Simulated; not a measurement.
# Sc2SbP3: a trial structure relaxed, part 3 of 3

Aim: relax a trial structure of Sc2SbP3 and see where it ends.

DFT PBE, scalar-relativistic, plane waves, PAW. Earlier steps stand in the parts before.

## Step 6: Relaxation on the finer mesh

The end of the coarse run is made exact in the group found at a tolerance of 0.06 Å and reduced to its primitive cell.

File input.yaml:

```yaml
crystal:
  lattice:
    - [4.3931855579, 0.0, 0.0]
    - [-2.196592779, 3.8046102967, 0.0]
    - [0.0, 0.0, 7.0325912759]
  atoms:
    - { symbol: Sc, position: [0.6666666667, 0.3333333333, 0.2827463976] }
    - { symbol: Sc, position: [0.6666666667, 0.3333333333, 0.7172536024] }
    - { symbol: Sb, position: [0.0, 0.0, 0.0] }
    - { symbol: P, position: [0.0, 0.0, 0.5] }
    - { symbol: P, position: [0.3333333333, 0.6666666667, 0.0] }
    - { symbol: P, position: [0.3333333333, 0.6666666667, 0.5] }
basis:
  ecutwfc: 420
kpoints:
  mp_grid: { grid: [12, 12, 6] }
hamiltonian:
  xc: pbe
scf:
  occupations: { method: gaussian, width: 0.1 }
output:
  forces: true
  stress: true
  eigenvalues: true
relax:
  adjacent_minimum: "off"
  f_tol: 0.01
  max_steps: 80
  cell: { stress_tol: 0.05 }
```

On the command line:

```console
$ dft run input.yaml --threads 1 --pin off --max-ram 2560MiB --backend cpu --events-out ev --progress --plain --runs-dir out
```

The log of the run:

```text
Warning: RAYON_NUM_THREADS=1 ignored (pool sized by the plan → 1); use --threads N
Engine: dft, aarch64-unknown-linux-gnu
Pseudopotentials: kind: paw
Pseudopotential: Sc, paw, valence charge 11, recommended cutoff 420 eV (normal), Sc.paw
Pseudopotential: Sb, paw, valence charge 15, recommended cutoff 420 eV (normal), Sb.paw
Pseudopotential: P, paw, valence charge 5, recommended cutoff 420 eV (normal), P.paw
Functional definition: PBE
  parameter kappa = 0.804
  parameter beta = 0.06672455060314922
  exchange = pbe_x(kappa = kappa, mu = beta*pi^2/3)
  correlation = pbe_c(beta = beta)
Crystal: 6 atoms, lattice volume = 117.545 Å³
Basis set: ecut = 420 eV, 2321 PW (Γ), exchange–correlation on 60×60×96 points (8 copies of the dense FFT grid, shifted against one another)
Bands: 32, of which v1, the nominal top of the filled ones, is band 26 counted from 1 (25 counted from 0)
Symmetry: 12 space group operations
Space group: P-6m2 (ITA 187), of the structure as read, at distance tolerance 4.9e-5 Å
k-points: 76 of 864 (time reversal used)
Non-local potential: Sc, projectors of the file, l = 0: 3, l = 1: 2, l = 2: 3, l = 3: 1
Non-local potential: Sb, projectors of the file, l = 0: 2, l = 1: 2, l = 2: 2, l = 3: 2
Non-local potential: P, projectors of the file, l = 0: 2, l = 1: 2, l = 2: 2
PAW form: soft (Blöchl's): semilocal exchange-correlation on the pseudo side does not see the compensation charge
PAW one-centre angular grid: Sc, 590 points (default); XC on 64 Gauss nodes
PAW one-centre angular grid: Sb, 590 points (default); XC on 64 Gauss nodes
PAW one-centre angular grid: P, 110 points (default); XC on 64 Gauss nodes
Initial density: superposition of atomic densities (neutral atoms: chi_scale 0, normalization atom), corrected by the library's trained network
Initial wavefunctions: pseudopotential atomic-orbital guess
Functional: x = pbe(κ = 0.804, μ = 0.2195149727645171), c = pbe(β = 0.06672455060314922)
SCF iter   1: F=—  HF=-13024.786086 eV  |F-HF|=—  |Δ(HF+E_count)|=         —  Δρ=5.60e-3  dr2=6.00e-2  ethr=1.77e-3  ⟨swp⟩=6.9  Hψ=11536  notcnv=0
preconditioner: auto → Kerker (q_TF=auto, 2.382 Å⁻¹)  [metal: Δε(μ)=0.010 eV  Ē_g=6.574 eV  σ=0.100 eV  W_gap=0.06  n_scr=22 (ndim 8)  ℏωp=17.5 eV  f_vac=0.000  D(μ)=3.01/eV (n_scr^D=22)]
SCF iter   2: F=—  HF=-13024.773821 eV  |F-HF|=—  |Δ(HF+E_count)|=   1.23e-2  Δρ=2.70e-3  dr2=1.25e-2  ethr=1.15e-4  ⟨swp⟩=1.8  Hψ=3232  notcnv=0  defer=8
SCF iter   3: F=—  HF=-13024.771571 eV  |F-HF|=—  |Δ(HF+E_count)|=   2.25e-3  Δρ=8.61e-4  dr2=1.58e-3  ethr=2.40e-5  ⟨swp⟩=2.0  Hψ=2824  notcnv=0  defer=9
SCF iter   4: F=—  HF=-13024.771296 eV  |F-HF|=—  |Δ(HF+E_count)|=   2.76e-4  Δρ=2.66e-4  dr2=1.38e-4  ethr=3.05e-6  ⟨swp⟩=2.1  Hψ=3142  notcnv=0  defer=8
SCF iter   5: F=—  HF=-13024.771281 eV  |F-HF|=—  |Δ(HF+E_count)|=   1.50e-5  Δρ=7.83e-5  dr2=7.01e-6  ethr=2.65e-7  ⟨swp⟩=2.0  Hψ=3348  notcnv=0  defer=8
SCF iter   6: F=—  HF=-13024.771325 eV  |F-HF|=—  |Δ(HF+E_count)|=   4.38e-5  Δρ=2.30e-5  dr2=8.27e-7  ethr=1.35e-8  ⟨swp⟩=2.1  Hψ=4258  notcnv=0  defer=7
SCF iter   7: F=-13024.771325 eV  HF=-13024.771325 eV  |F-HF|=7.55e-9  |Δ(HF+E_count)|=   1.18e-7  Δρ=5.42e-6  dr2=4.05e-8  ethr=1.92e-10  ⟨swp⟩=11.3  Hψ=12430  notcnv=0
SCF 1 converged in 7 iterations: F = -13024.771325 eV  dr2 = 4.05e-8
relax step   1: F+E_penalty+E_count = -13024.77132467 eV  Δ(F+E_penalty+E_count) = +0.000e0 eV  max|allowed force component| = 1.953e-2 eV/Å  Δτ_max = 0.0000 Å  P = +0.144 GPa  Ω = 117.545 Å³  (7 SCF iters, dr2 threshold 1.00e-7 eV, accepted)
Crystal: 6 atoms, lattice volume = 118.320 Å³
Initial density: handed on by an earlier stage of this run
Initial wavefunctions: those handed on with the density
iter 1 solved again at ethr=6.56e-6 eV; its pass at ethr=3.10e-3 eV (dr2=3.41e-3 eV) is discarded
SCF iter   1: F=—  HF=-13024.772744 eV  |F-HF|=—  |Δ(HF+E_count)|=         —  Δρ=7.99e-4  dr2=3.24e-3  ethr=6.56e-6  ⟨swp⟩=2.1  Hψ=13993  notcnv=0
preconditioner: auto → Kerker (q_TF=auto, 2.379 Å⁻¹)  [metal: Δε(μ)=0.007 eV  Ē_g=6.537 eV  σ=0.100 eV  W_gap=0.04  n_scr=22 (ndim 8)  ℏωp=17.4 eV  f_vac=0.000  D(μ)=3.04/eV (n_scr^D=22)]
SCF iter   2: F=—  HF=-13024.772346 eV  |F-HF|=—  |Δ(HF+E_count)|=   3.98e-4  Δρ=4.32e-4  dr2=9.73e-4  ethr=6.24e-6  ⟨swp⟩=1.9  Hψ=2690  notcnv=0
SCF iter   3: F=—  HF=-13024.772171 eV  |F-HF|=—  |Δ(HF+E_count)|=   1.75e-4  Δρ=1.97e-4  dr2=1.58e-4  ethr=1.87e-6  ⟨swp⟩=1.8  Hψ=2642  notcnv=0
SCF iter   4: F=—  HF=-13024.772172 eV  |F-HF|=—  |Δ(HF+E_count)|=   5.46e-7  Δρ=5.72e-5  dr2=7.76e-6  ethr=3.04e-7  ⟨swp⟩=2.0  Hψ=2966  notcnv=0
SCF iter   5: F=—  HF=-13024.772171 eV  |F-HF|=—  |Δ(HF+E_count)|=   1.40e-6  Δρ=1.84e-5  dr2=3.92e-7  ethr=1.49e-8  ⟨swp⟩=2.1  Hψ=3271  notcnv=0
SCF iter   6: F=-13024.772171 eV  HF=-13024.772171 eV  |F-HF|=2.15e-8  |Δ(HF+E_count)|=   1.99e-8  Δρ=4.46e-6  dr2=3.77e-8  ethr=5.29e-10  ⟨swp⟩=7.6  Hψ=10431  notcnv=0
SCF 2 converged in 6 iterations: F = -13024.772171 eV  dr2 = 3.77e-8
relax step   2: F+E_penalty+E_count = -13024.77217059 eV  Δ(F+E_penalty+E_count) = -8.459e-4 eV  max|allowed force component| = 1.618e-2 eV/Å  Δτ_max = 0.0099 Å  P = -0.173 GPa  Ω = 118.320 Å³  energy of the carried Pulay correction = -1.476e-4 eV  (6 SCF iters, dr2 threshold 2.75e-7 eV, accepted)
Crystal: 6 atoms, lattice volume = 118.213 Å³
iter 1 solved again at ethr=3.09e-6 eV; its pass at ethr=3.10e-3 eV (dr2=1.61e-3 eV) is discarded
SCF iter   1: F=—  HF=-13024.772651 eV  |F-HF|=—  |Δ(HF+E_count)|=         —  Δρ=4.16e-4  dr2=1.58e-3  ethr=3.09e-6  ⟨swp⟩=2.3  Hψ=12813  notcnv=0
preconditioner: auto → Kerker (q_TF=auto, 2.379 Å⁻¹)  [metal: Δε(μ)=0.015 eV  Ē_g=6.538 eV  σ=0.100 eV  W_gap=0.09  n_scr=22 (ndim 8)  ℏωp=17.4 eV  f_vac=0.000  D(μ)=2.98/eV (n_scr^D=22)]
SCF iter   2: F=—  HF=-13024.772512 eV  |F-HF|=—  |Δ(HF+E_count)|=   1.38e-4  Δρ=2.51e-4  dr2=6.33e-4  ethr=3.05e-6  ⟨swp⟩=1.0  Hψ=2437  notcnv=0
SCF iter   3: F=—  HF=-13024.772409 eV  |F-HF|=—  |Δ(HF+E_count)|=   1.03e-4  Δρ=4.52e-5  dr2=9.90e-6  ethr=1.22e-6  ⟨swp⟩=1.9  Hψ=2654  notcnv=0
SCF iter   4: F=—  HF=-13024.772428 eV  |F-HF|=—  |Δ(HF+E_count)|=   1.85e-5  Δρ=1.64e-5  dr2=4.39e-7  ethr=1.90e-8  ⟨swp⟩=2.1  Hψ=2970  notcnv=0
iter 5 did not close the SCF: its close was put off for the readings that it lacked (scf_convergence_deferred on its scf_iter line)
SCF iter   5: F=-13024.772428 eV  HF=-13024.772428 eV  |F-HF|=2.55e-8  |Δ(HF+E_count)|=   2.72e-8  Δρ=4.72e-6  dr2=4.26e-8  ethr=8.44e-10  ⟨swp⟩=2.4  Hψ=4015  notcnv=0
SCF iter   6: F=-13024.772428 eV  HF=-13024.772428 eV  |F-HF|=6.20e-10  |Δ(HF+E_count)|=   3.72e-9  Δρ=1.13e-6  dr2=2.07e-9  ethr=8.20e-11  ⟨swp⟩=4.5  Hψ=9977  notcnv=0
SCF 3 converged in 6 iterations: F = -13024.772428 eV  dr2 = 2.07e-9
relax step   3: F+E_penalty+E_count = -13024.77242757 eV  Δ(F+E_penalty+E_count) = -2.570e-4 eV  max|allowed force component| = 2.654e-3 eV/Å  Δτ_max = 0.0052 Å  P = -0.017 GPa  Ω = 118.213 Å³  energy of the carried Pulay correction = -1.271e-4 eV  (6 SCF iters, dr2 threshold 1.23e-7 eV, accepted)
Initial wavefunctions: pseudopotential atomic-orbital guess (no wavefunctions were taken with the density)
iter 1 solved again at ethr=1.47e-7 eV; its pass at ethr=3.10e-3 eV (dr2=7.63e-5 eV) is discarded
SCF iter   1: F=—  HF=-13024.772538 eV  |F-HF|=—  |Δ(HF+E_count)|=         —  Δρ=1.06e-5  dr2=1.63e-8  ethr=1.47e-7  ⟨swp⟩=4.5  Hψ=18571  notcnv=0
eigensolver tolerance schedule: the retry pair's looser diagonalisation over-reported the residual by 4690.45 of it (diagonalisation noise at 0.29 of the residual, at the tolerance the schedule requests for it); recorded, not acted on — ethr = c·dr2/N_el stays at c = 1.0e-1
preconditioner: auto → Kerker (q_TF=auto, 2.379 Å⁻¹)  [metal: Δε(μ)=0.021 eV  Ē_g=6.539 eV  σ=0.100 eV  W_gap=0.12  n_scr=22 (ndim 8)  ℏωp=17.4 eV  f_vac=0.000  D(μ)=3.04/eV (n_scr^D=22)]
SCF iter   2: F=—  HF=-13024.772560 eV  |F-HF|=—  |Δ(HF+E_count)|=   2.15e-5  Δρ=5.60e-6  dr2=4.76e-9  ethr=3.13e-11  ⟨swp⟩=3.8  Hψ=5653  notcnv=0
SCF iter   3: F=—  HF=-13024.772560 eV  |F-HF|=—  |Δ(HF+E_count)|=   4.29e-8  Δρ=8.50e-7  dr2=3.53e-10  ethr=9.15e-12  ⟨swp⟩=2.0  Hψ=3912  notcnv=0
SCF iter   4: F=—  HF=-13024.772560 eV  |F-HF|=—  |Δ(HF+E_count)|=  4.91e-10  Δρ=2.33e-7  dr2=8.38e-11  ethr=1.00e-12  ⟨swp⟩=2.5  Hψ=3912  notcnv=0
iter 5 did not close the SCF: its close was put off for the readings that it lacked (scf_convergence_deferred on its scf_iter line)
SCF iter   5: F=-13024.772560 eV  HF=-13024.772560 eV  |F-HF|=5.46e-12  |Δ(HF+E_count)|=  1.82e-12  Δρ=6.83e-8  dr2=9.67e-12  ethr=1.00e-12  ⟨swp⟩=1.0  Hψ=2433  notcnv=0
iter 6 did not close the SCF: its close was put off for the readings that it lacked (scf_convergence_deferred on its scf_iter line)
SCF iter   6: F=-13024.772560 eV  HF=-13024.772560 eV  |F-HF|=1.82e-12  |Δ(HF+E_count)|=  1.82e-12  Δρ=2.28e-8  dr2=6.09e-13  ethr=1.00e-12  ⟨swp⟩=1.0  Hψ=2433  notcnv=0
iter 7 did not close the SCF: its close was put off for the readings that it lacked (scf_convergence_deferred on its scf_iter line)
SCF iter   7: F=-13024.772560 eV  HF=-13024.772560 eV  |F-HF|=3.64e-12  |Δ(HF+E_count)|=    0.00e0  Δρ=7.15e-9  dr2=6.69e-14  ethr=1.00e-12  ⟨swp⟩=1.1  Hψ=2437  notcnv=0
iter 8 did not close the SCF: its close was put off for the readings that it lacked (scf_convergence_deferred on its scf_iter line)
SCF iter   8: F=-13024.772560 eV  HF=-13024.772560 eV  |F-HF|=3.64e-12  |Δ(HF+E_count)|=  1.82e-12  Δρ=1.56e-9  dr2=3.42e-15  ethr=1.00e-12  ⟨swp⟩=1.1  Hψ=2438  notcnv=0
SCF iter   9: F=-13024.772560 eV  HF=-13024.772560 eV  |F-HF|=5.46e-12  |Δ(HF+E_count)|=    0.00e0  Δρ=3.52e-10  dr2=1.99e-16  ethr=1.00e-12  ⟨swp⟩=3.6  Hψ=7262  notcnv=0
SCF 4 converged in 9 iterations: F = -13024.772560 eV  dr2 = 1.99e-16
relax step   4: F+E_penalty+E_count = -13024.77255999 eV  Δ(F+E_penalty+E_count) = -1.324e-4 eV  max|allowed force component| = 2.645e-3 eV/Å  Δτ_max = 0.0000 Å  P = -0.016 GPa  Ω = 118.213 Å³  stress off target by 3.00e-2 GPa  SCF on the basis re-selected at this cell (its energy is not comparable with the rows above)  (9 SCF iters)
basis re-selected at this cell: Δ(F+E_penalty+E_count) = -1.324e-4 eV, ΔP = +0.001 GPa vs the last step (what re-selecting the basis moved, of the pressure what is left beyond the Pulay correction that the steps carried, after the strain that the cell walked since its last selection, with what the two solves' SCF thresholds leave and, on support functions, any second-order correction that the steps lacked; it is no measure of the basis error at this ecutwfc). This SCF's stress stands 3.00e-2 GPa from its target on what of the cell is left free (relax.cell.stress_tol is 5.00e-2 GPa) and its largest allowed force component is 2.64e-3 eV/Å (relax.f_tol is 1.00e-2 eV/Å): within both
SCF converged after 9 iterations
Free energy (F): -13024.772560 eV
Harris-Foulkes:  -13024.772560 eV  (|F-HF|=5.46e-12)
Internal energy: -13024.757365 eV  (E = F + TS)
E sigma→0 (E₀):  -13024.764963 eV
Entropy (-TS):   -0.015195 eV (-2.532 meV/atom)
Fermi energy:    10.903351 eV
--- Per-component energies (eV) ---
  E_band       = -414.935436
  E_kinetic    = 941.043433
  E_local      = -3448.754721  (includes V_loc(G=0)·N_el)
  E_nonlocal   = 630.251618
  E_hartree    = 1376.374497
  E_xc         = -533.548172
  E_vxc        = -539.748759  (∫ρ·V_xc dr)
  E_paw        = -8194.970824  (= ΣΔE_a)
  E_vpaw       = -750.476029  (= ΣTr[D̂ρ^β])
  E_aug_tail   = 0.000028  (compensation charges beyond the density's cutoff)
  E_ewald      = -3795.153224
  E_smearing   = -0.015195  (= −TS)
  E_closure    = -0.000000  (closes the sum)
  Σ components = -13024.772560   (vs F -13024.772560, Δ=0.00e0)
--- Forces (eV/Å), atoms counted from 1 ---
  atom   1  Sc    -0.00000000    -0.00000000    -0.00264491
  atom   2  Sc    -0.00000000    -0.00000000     0.00264491
  atom   3  Sb     0.00000000     0.00000000     0.00000000
  atom   4  P      0.00000000     0.00000000     0.00000000
  atom   5  P     -0.00000000    -0.00000000    -0.00000000
  atom   6  P     -0.00000000    -0.00000000    -0.00000000
  max |Σ_I F_I| component: 1.53e-16 eV/Å
--- Stress (GPa, compression-positive) ---
       -0.030013      -0.000000      -0.000000
       -0.000000      -0.030013      -0.000000
       -0.000000      -0.000000       0.011512
  P = ⅓ Tr σ = -0.0162 GPa (-0.162 kbar)
--- Band table (eV; the first three rows and the last of 76) ---
  k-point 0: bands = ["-39.3845", "-39.3619", "-18.5397", "-18.5397", "-18.4517", "-18.4517", "-18.4365", "-18.1358", "-17.9883", "-17.9883", "-17.9615", "-17.9615", "-17.9247", "-2.8709", "-1.8394", "4.3873", "4.4943", "5.8966", "6.0933", "6.0933", "7.0918", "7.0918", "8.8513", "8.9342", "8.9342", "10.1619", "10.4185", "10.4185", "10.8577", "11.1795", "11.1795", "12.5167"]
  k-point 1: bands = ["-39.3844", "-39.3620", "-18.5396", "-18.5396", "-18.4517", "-18.4517", "-18.4364", "-18.1328", "-17.9877", "-17.9877", "-17.9621", "-17.9621", "-17.9279", "-2.8240", "-1.9157", "4.5170", "4.6016", "5.8390", "6.1402", "6.1402", "7.0079", "7.0079", "8.2827", "8.9704", "8.9704", "10.3030", "10.3030", "10.4227", "11.0273", "11.3284", "11.3284", "12.7075"]
  k-point 2: bands = ["-39.3841", "-39.3623", "-18.5396", "-18.5396", "-18.4518", "-18.4518", "-18.4363", "-18.1265", "-17.9863", "-17.9863", "-17.9634", "-17.9634", "-17.9348", "-2.6998", "-2.0965", "4.5792", "5.1605", "5.7464", "6.2691", "6.2691", "6.8093", "6.8093", "7.2344", "9.0575", "9.0575", "10.0855", "10.0855", "10.8117", "11.5095", "11.6812", "11.6812", "12.7583"]
  k-point 75: bands = ["-39.3831", "-39.3617", "-18.5361", "-18.5351", "-18.4578", "-18.4574", "-18.4310", "-18.1088", "-18.0032", "-17.9934", "-17.9776", "-17.9773", "-17.9322", "-0.4653", "-0.0974", "-0.0321", "0.2038", "4.2895", "4.6291", "7.8739", "8.0685", "8.1131", "8.2381", "10.2774", "10.4230", "11.2848", "11.3743", "11.4405", "11.8086", "12.6326", "12.7099", "12.7190"]
--- Relaxed structure (3 steps of the walk, 3 accepted, 1 SCFs on fresh bases) ---
  F+E_penalty+E_count = -13024.77255999 eV   max|allowed force component| = 2.645e-3 eV/Å   (the final SCF, on the basis selected at the relaxed cell)
  cell:  # Å, volume = 118.2127 Å³
    - [4.388149246551321, 2.8834611627972277e-11, 5.561462001527762e-19]
    - [-2.1940746233006316, 3.8002487230965705, -2.780731000795585e-19]
    - [8.902762844323855e-19, -6.635883256866423e-33, 7.088766755321856]
  atoms:
    - { symbol: Sc, position: [0.6666666666666666, 0.3333333333333333, 0.28489746407487704] }
    - { symbol: Sc, position: [0.6666666666666666, 0.3333333333333333, 0.7151025359251232] }
    - { symbol: Sb, position: [-5.412248616494297e-34, -5.51205919575625e-34, -4.4425820180035285e-34] }
    - { symbol: P, position: [-2.6481536735324493e-34, 1.3386429475527376e-33, 0.5] }
    - { symbol: P, position: [0.33333333333333326, 0.6666666666666666, -2.0790608175352134e-34] }
    - { symbol: P, position: [0.33333333333333326, 0.6666666666666666, 0.5] }
```

Wall time 2.5 min (1 thread of Arm Neoverse V1, shared host); peak memory 0.52 GiB.

Step by step:

| step | energy from step 1 (eV/cell) | largest force component (eV/Å) | pressure (GPa) | volume (Å³) |
| --- | --- | --- | --- | --- |
| 1 | 0.0000 | 0.0195 | 0.14 | 117.55 |
| 2 | -0.0008 | 0.0162 | -0.17 | 118.32 |
| 3 | -0.0011 | 0.0027 | -0.02 | 118.21 |
| 4 | -0.0012 | 0.0026 | -0.02 | 118.21 |

Step 1 is the start. Step 4 repeats the geometry before it on a plane-wave basis chosen anew for that cell, so its energy need not be comparable with the rows above.

|  | before | after | change |
| --- | --- | --- | --- |
| a (Å) | 4.393 | 4.388 | -0.1 % |
| b (Å) | 4.393 | 4.388 | -0.1 % |
| c (Å) | 7.033 | 7.089 | +0.8 % |
| volume (Å³/atom) | 19.59 | 19.70 | +0.6 % |
| shortest distance (Å) | 2.536 | 2.533 | -0.1 % |
| space group (0.01 Å) | P-6m2 | P-6m2 | same |

Forces and stress were held to the start's 12 operations: a distortion of lower symmetry was not tested.

## Step 7: Changing settings: symmetry.detect false, ecutwfc 25.7 Ry, hubbard.sites [{species: Sc, l: d, u_eff: 1.0}], hubbard.double_counting amf

File input.yaml:

```yaml
crystal:
  lattice:
    - [4.3881492466, 0.0, 0.0]
    - [-2.1940746233, 3.8002487231, 0.0]
    - [0.0, 0.0, 7.0887667553]
  atoms:
    - { symbol: Sc, position: [0.6666666667, 0.3333333333, 0.2848974641] }
    - { symbol: Sc, position: [0.6666666667, 0.3333333333, 0.7151025359] }
    - { symbol: Sb, position: [0.0, 0.0, 0.0] }
    - { symbol: P, position: [0.0, 0.0, 0.5] }
    - { symbol: P, position: [0.3333333333, 0.6666666667, 0.0] }
    - { symbol: P, position: [0.3333333333, 0.6666666667, 0.5] }
  symmetry: { detect: false }
basis:
  ecutwfc: "25.7 Ry"
kpoints:
  mp_grid: { grid: [12, 12, 6] }
hamiltonian:
  xc: pbe
  hubbard: { sites: [{ species: Sc, l: d, u_eff: 1.0 }], double_counting: amf }
scf:
  occupations: { method: gaussian, width: 0.1 }
output:
  forces: true
  eigenvalues: true
  stress: true
```

On the command line:

```console
$ dft run input.yaml --threads 1 --pin off --max-ram 2560MiB --backend cpu --events-out ev --progress --plain --runs-dir out
```

The log of the run, cut to the lines that bear on the results:

```text
Warning: basis.ecutwfc = 349.6663132609458 eV is below the records' recommended 420 eV, and the density's cutoff is lower with it unless basis.ecutrho_ratio is high enough to keep the records' density cutoff: compare with a run at a higher cutoff
Warning: RAYON_NUM_THREADS=1 ignored (pool sized by the plan → 1); use --threads N
Sc: projections on atomic orbitals take those of the free atom [Ne] 3s2 3p6 3d1 4s2, of charge +0.00 (hamiltonian.pseudopotentials.projection_atoms); the dataset's partial waves leave at most 3.7e-7 of an orbital's norm unspanned inside its sphere
[...]
  atom   1  Sc     0.00000003     0.00000006    -0.00706992
  atom   2  Sc     0.00000002     0.00000005     0.00703963
  atom   3  Sb    -0.00000001    -0.00000004     0.00003964
  atom   4  P     -0.00000001    -0.00000002    -0.00005442
  atom   5  P     -0.00000001    -0.00000001     0.00001438
  atom   6  P     -0.00000002    -0.00000001    -0.00006021
[...]
--- Stress (GPa, compression-positive) ---
       -0.003217      -0.000000       0.000000
       -0.000000      -0.003217      -0.000000
        0.000000      -0.000000      -0.004084
  P = ⅓ Tr σ = -0.0035 GPa (-0.035 kbar)
--- Band table (eV; the first three rows and the last of 436) ---
[...]
Occupation matrices written to <dir>
```

Wall time 3.1 min (1 thread of Arm Neoverse V1, shared host); peak memory 1.9 GiB.

| run | ending | energy change | pressure (GPa) | gap (eV) | force (eV/Å) | cycles | time |
| --- | --- | --- | --- | --- | --- | --- | --- |
| step 6 | converged | 0 | 0.0 | 0.00 | 0.00 | - | 2.5 min |
| variant | converged | +3.9 meV/atom (U changed: no physical gain or loss) | 0.0 | 0.00 | 0.01 | 9 | 3.1 min |

Changing the use of symmetry, cutoff and Hubbard U moves the energy by +3.9 meV/atom. The U term adds an energy of its own, so the shift says nothing about which run is better. The log warns that the cutoff is under what these potentials recommend, so the shift holds truncation error.

## Step 8: What came out

This closing draws on all 3 parts. Changes of volume or cell count from the first structure of part 1.

| quantity | value |
| --- | --- |
| symmetry at the end (tolerance 0.05 Å) | space group P-6m2 (No. 187) |
| conventional cell | a = 4.388 Å, b = 4.388 Å, c = 7.089 Å, α = 90.00°, β = 90.00°, γ = 120.00° |
| volume | 19.70 Å³/atom |
| energy over the elements, black P | -0.27 eV/atom |
| gap on the mesh | none (metal) |

**Reading.** The space group P-6m2 (No. 187) is kept, and the volume per atom shrinks by 2.7 % from the first guess. It lies below the elements, which doesn't yet make it stable: competing phases were not computed in this session. No finished test with a distortion of lower symmetry is shown, so the end may be a saddle point. Spin-orbit coupling is left out for Sb. Other magnetic orders were not searched.
